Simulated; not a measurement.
# InBHOF: a few dozen steps of dynamics

Aim: follow InBHOF for 30 steps with a Langevin thermostat (1500 K) and see how far bonds stretch and how energy moves between motion and potential.

Method: BLYP/def2-SVP with D4 dispersion; program: unnamed code, Gaussian basis.

**1. Structure used throughout**

An earlier PBE0-D4/def2-TZVP relaxation fixed the geometry. In takes the def2 core potential; no spin-orbit term is included.

5 atoms, charge 0, spin multiplicity 1.

Atoms are counted from 1 here; the program's logs count them from 0.

Bond lengths: F1–B3 1.360 Å, In2–O4 2.078 Å, B3–O4 1.319 Å, B3–H5 1.202 Å. Angles: F1–B3–O4 120.1°, F1–B3–H5 115.5°, O4–B3–H5 124.4°, In2–O4–B3 128.0°.

Coordinates:

```xyz
5
BFHInO
F    -1.3313    0.1482   -0.5172
In    0.3621   -2.0672    1.2739
B    -0.0373    0.5226   -0.3301
O     0.7808   -0.2465    0.3628
H     0.2756    1.5691   -0.8308
```

**2. The run**

in.yaml

```yaml
crystal:
  periodic: [false, false, false]
  atoms:
    - {symbol: F, position_ang: [-1.331287, 0.148222, -0.517165]}
    - {symbol: In, position_ang: [0.362073, -2.067162, 1.273856]}
    - {symbol: B, position_ang: [-0.037289, 0.522630, -0.330058]}
    - {symbol: O, position_ang: [0.780774, -0.246520, 0.362770]}
    - {symbol: H, position_ang: [0.275629, 1.569129, -0.830802]}
basis:
  gaussian: {orbitals: def2-SVP}
hamiltonian: {xc: {name: BLYP}, dispersion: d4}
md: {timestep: 1 fs, n_steps: 30, ensemble: nvt_langevin, temperature: 1500, initial_velocities: maxwell_boltzmann, friction: 0.01, seed: 91}
```

Run with:

```console
dft run in.yaml --threads 2 --pin off --events-out ev --progress --plain --max-ram 4352MiB
```

Standard output:

```text
Functional definition: BLYP
  name "BLYP"
  cite "Becke, Phys. Rev. A 38, 3098 (1988) doi:10.1103/PhysRevA.38.3098"
  cite "Lee, Yang & Parr, Phys. Rev. B 37, 785 (1988) doi:10.1103/PhysRevB.37.785"
  parameter beta = 0.0042
  parameter a = 0.04918
  parameter b = 0.132
  parameter c = 0.2533
  parameter d = 0.349
  exchange = b88_x(beta = beta)
  correlation = lyp_c(a = a, b = b, c = c, d = d)
819 factors; their error is unknown
mean field evaluation 1: about -10620.1767 eV, gradient 6.6e1 eV
mean field evaluation 2: about -10447.7913 eV, gradient 2.0e2 eV
mean field evaluation 4: about -10626.7465 eV, gradient 3.2e1 eV
mean field evaluation 8: about -10628.3792 eV, gradient 2.4e-1 eV
mean field evaluation 16: about -10628.3577 eV, gradient 1.6e-5 eV
mean field -10628.35774895 eV, -390.5849431145 hartree, gradient 1.6e-5 eV, S^2 0.000000; 0 other end points of the search recorded, 0 dependent functions left out
the calculation of the forces begins
reference -10628.35804512 eV, -390.5849539984 hartree; 22, 22 occupied and 51, 51 virtual orbitals, 819 factors
md step     0: t =     0.00 fs  T =  1200.0 K  F+E_penalty+E_count = -10628.58907859 eV  E_kin = 0.775560 eV  (26 SCF iters)
these checks for a lower state are left out or cut short: starts, cluster_reference, orbital_swaps, neighbouring_geometries, increment
819 factors; their error is unknown
mean field -10628.29768347 eV, -390.5827357487 hartree, gradient 2.3e-5 eV, S^2 0.000000; 0 other end points of the search recorded, 0 dependent functions left out
the calculation of the forces begins
reference -10628.29798115 eV, -390.5827466881 hartree; 22, 22 occupied and 51, 51 virtual orbitals, 819 factors
md step     1: t =     1.00 fs  T =  1019.1 K  F+E_penalty+E_count = -10628.52936442 eV  E_kin = 0.658663 eV  (28 SCF iters, 5 dispersion substeps)
these checks for a lower state are left out or cut short: starts, cluster_reference, orbital_swaps, neighbouring_geometries, increment
819 factors; their error is unknown
mean field -10628.16296107 eV, -390.5777847919 hartree, gradient 1.6e-5 eV, S^2 0.000000; 0 other end points of the search recorded, 0 dependent functions left out
the calculation of the forces begins
reference -10628.16325985 eV, -390.5777957716 hartree; 22, 22 occupied and 51, 51 virtual orbitals, 819 factors
md step     2: t =     2.00 fs  T =   716.9 K  F+E_penalty+E_count = -10628.39512851 eV  E_kin = 0.463357 eV  (28 SCF iters, 5 dispersion substeps)
[... from here on, the SCF cycles and remarks between the steps are left out ...]
md step     3: t =     3.00 fs  T =   489.1 K  F+E_penalty+E_count = -10628.24511273 eV  E_kin = 0.316096 eV  (28 SCF iters, 5 dispersion substeps)
md step     4: t =     4.00 fs  T =   381.2 K  F+E_penalty+E_count = -10628.15065787 eV  E_kin = 0.246399 eV  (27 SCF iters, 5 dispersion substeps)
md step     5: t =     5.00 fs  T =   387.3 K  F+E_penalty+E_count = -10628.15408616 eV  E_kin = 0.250284 eV  (29 SCF iters, 5 dispersion substeps)
md step     6: t =     6.00 fs  T =   505.6 K  F+E_penalty+E_count = -10628.23339397 eV  E_kin = 0.326769 eV  (27 SCF iters, 5 dispersion substeps)
md step     7: t =     7.00 fs  T =   838.3 K  F+E_penalty+E_count = -10628.34307988 eV  E_kin = 0.541767 eV  (27 SCF iters, 5 dispersion substeps)
md step     8: t =     8.00 fs  T =   966.5 K  F+E_penalty+E_count = -10628.42435851 eV  E_kin = 0.624653 eV  (28 SCF iters, 5 dispersion substeps)
md step     9: t =     9.00 fs  T =   861.6 K  F+E_penalty+E_count = -10628.44935657 eV  E_kin = 0.556854 eV  (29 SCF iters, 5 dispersion substeps)
md step    10: t =    10.00 fs  T =   915.6 K  F+E_penalty+E_count = -10628.43059831 eV  E_kin = 0.591779 eV  (28 SCF iters, 5 dispersion substeps)
md step    11: t =    11.00 fs  T =   930.7 K  F+E_penalty+E_count = -10628.37441372 eV  E_kin = 0.601536 eV  (28 SCF iters, 5 dispersion substeps)
md step    12: t =    12.00 fs  T =   975.5 K  F+E_penalty+E_count = -10628.28782779 eV  E_kin = 0.630468 eV  (28 SCF iters, 5 dispersion substeps)
md step    13: t =    13.00 fs  T =   945.4 K  F+E_penalty+E_count = -10628.18859791 eV  E_kin = 0.611031 eV  (29 SCF iters, 5 dispersion substeps)
md step    14: t =    14.00 fs  T =   830.2 K  F+E_penalty+E_count = -10628.08694550 eV  E_kin = 0.536585 eV  (28 SCF iters, 5 dispersion substeps)
md step    15: t =    15.00 fs  T =   643.5 K  F+E_penalty+E_count = -10628.00243826 eV  E_kin = 0.415876 eV  (28 SCF iters, 5 dispersion substeps)
md step    16: t =    16.00 fs  T =   581.1 K  F+E_penalty+E_count = -10627.96162596 eV  E_kin = 0.375570 eV  (30 SCF iters, 5 dispersion substeps)
md step    17: t =    17.00 fs  T =   573.2 K  F+E_penalty+E_count = -10627.97117264 eV  E_kin = 0.370449 eV  (28 SCF iters, 5 dispersion substeps)
md step    18: t =    18.00 fs  T =   686.8 K  F+E_penalty+E_count = -10628.03045704 eV  E_kin = 0.443874 eV  (29 SCF iters, 5 dispersion substeps)
md step    19: t =    19.00 fs  T =   931.2 K  F+E_penalty+E_count = -10628.13254472 eV  E_kin = 0.601848 eV  (29 SCF iters, 5 dispersion substeps)
md step    20: t =    20.00 fs  T =   947.5 K  F+E_penalty+E_count = -10628.24284971 eV  E_kin = 0.612338 eV  (29 SCF iters, 5 dispersion substeps)
md step    21: t =    21.00 fs  T =  1075.9 K  F+E_penalty+E_count = -10628.32879503 eV  E_kin = 0.695355 eV  (28 SCF iters, 5 dispersion substeps)
md step    22: t =    22.00 fs  T =  1269.5 K  F+E_penalty+E_count = -10628.39207592 eV  E_kin = 0.820509 eV  (28 SCF iters, 5 dispersion substeps)
md step    23: t =    23.00 fs  T =  1238.6 K  F+E_penalty+E_count = -10628.42515149 eV  E_kin = 0.800501 eV  (28 SCF iters, 5 dispersion substeps)
md step    24: t =    24.00 fs  T =  1260.2 K  F+E_penalty+E_count = -10628.41428910 eV  E_kin = 0.814451 eV  (28 SCF iters, 5 dispersion substeps)
md step    25: t =    25.00 fs  T =  1251.9 K  F+E_penalty+E_count = -10628.34643539 eV  E_kin = 0.809098 eV  (28 SCF iters, 5 dispersion substeps)
md step    26: t =    26.00 fs  T =  1001.5 K  F+E_penalty+E_count = -10628.23607534 eV  E_kin = 0.647282 eV  (28 SCF iters, 5 dispersion substeps)
md step    27: t =    27.00 fs  T =   880.4 K  F+E_penalty+E_count = -10628.10880273 eV  E_kin = 0.569029 eV  (29 SCF iters, 5 dispersion substeps)
md step    28: t =    28.00 fs  T =   723.1 K  F+E_penalty+E_count = -10628.00351494 eV  E_kin = 0.467346 eV  (27 SCF iters, 5 dispersion substeps)
md step    29: t =    29.00 fs  T =   680.5 K  F+E_penalty+E_count = -10627.98058387 eV  E_kin = 0.439801 eV  (29 SCF iters, 5 dispersion substeps)
these checks for a lower state are left out or cut short: starts, cluster_reference, orbital_swaps, neighbouring_geometries, increment
819 factors; their error is unknown
mean field -10627.82994178 eV, -390.5655465586 hartree, gradient 1.3e-5 eV, S^2 0.000000; 0 other end points of the search recorded, 0 dependent functions left out
the calculation of the forces begins
reference -10627.83023764 eV, -390.5655574311 hartree; 22, 22 occupied and 51, 51 virtual orbitals, 819 factors
819 factors; their error is unknown
mean field evaluation 256: about -10627.8528 eV, gradient 2.3e-1 eV
mean field -10627.82994178 eV, -390.5655465586 hartree, gradient 1.2e-5 eV, S^2 0.000000; 1 other end points of the search recorded, 0 dependent functions left out
the calculation of the forces begins
reference -10627.83023764 eV, -390.5655574311 hartree; 22, 22 occupied and 51, 51 virtual orbitals, 819 factors
md step    30: t =    30.00 fs  T =   989.3 K  F+E_penalty+E_count = -10628.06383031 eV  E_kin = 0.639414 eV  (27 SCF iters, 5 dispersion substeps)
Total energy: -10628.06412617 eV, -390.5741526762 hartree
Atom 0 at    -1.201966    -0.068025    -0.527757 Å, force     0.765633    -0.246249     0.716495 eV/Å
Atom 1 at     0.381095    -2.076904     1.290007 Å, force    -0.088673    -0.300885    -0.007177 eV/Å
Atom 2 at     0.013776     0.524174     0.016053 Å, force    -5.992059     3.185687    -3.281958 eV/Å
Atom 3 at     0.935119    -0.215296     0.358089 Å, force     4.394086    -2.748247     2.003483 eV/Å
Atom 4 at    -0.233433     1.720375    -0.138265 Å, force     0.921012     0.109694     0.569157 eV/Å
Dipole moment:     0.191208    -0.719722     0.507927 e Å
```

Wall time 11 s (2 threads of AMD EPYC 9R45, shared host).

**3. The trajectory**

One row in 2; energies are counted from the first frame:

```
time (fs)  T (K)  potential (meV)  B3–O4 (Å)
      0.0   1200              0.0      1.319
      2.0    717            193.9      1.249
      4.0    381            438.4      1.214
      6.0    506            355.7      1.225
      8.0    967            164.7      1.275
     10.0    916            158.5      1.334
     12.0    976            301.3      1.398
     14.0    830            502.1      1.452
     16.0    581            627.5      1.481
     18.0    687            558.6      1.479
     20.0    947            346.2      1.445
     22.0   1270            197.0      1.399
     24.0   1260            174.8      1.337
     26.0   1002            353.0      1.275
     28.0    723            585.6      1.232
     30.0    989            525.2      1.230
```

Positions (Å) and forces (eV/Å) at 30.0 fs:

```xyz
5

F    -1.202   -0.068   -0.528    0.766   -0.246    0.716
In    0.381   -2.077    1.290   -0.089   -0.301   -0.007
B     0.014    0.524    0.016   -5.992    3.186   -3.282
O     0.935   -0.215    0.358    4.394   -2.748    2.003
H    -0.233    1.720   -0.138    0.921    0.110    0.569
```

**4. Outcome**

```
                         quantity                           value
                           length              30 steps of 1.0 fs
temperature, first and last frame                     1200, 989 K
         temperature, second half  mean 921 K, from 573 to 1270 K
           swing of the potential                         627 meV
                   range of B3–O4                1.214 to 1.484 Å
```

**Reading.** The temperature starts at 1200 K and ranges from 381 to 1270 K; in so small a system it swings widely. The first value differs from the one set because the log counts other degrees of freedom than the draw of velocities did. B3–O4 swings most, by 0.27 Å; no bond breaks. A run of 30 fs gives no averages.
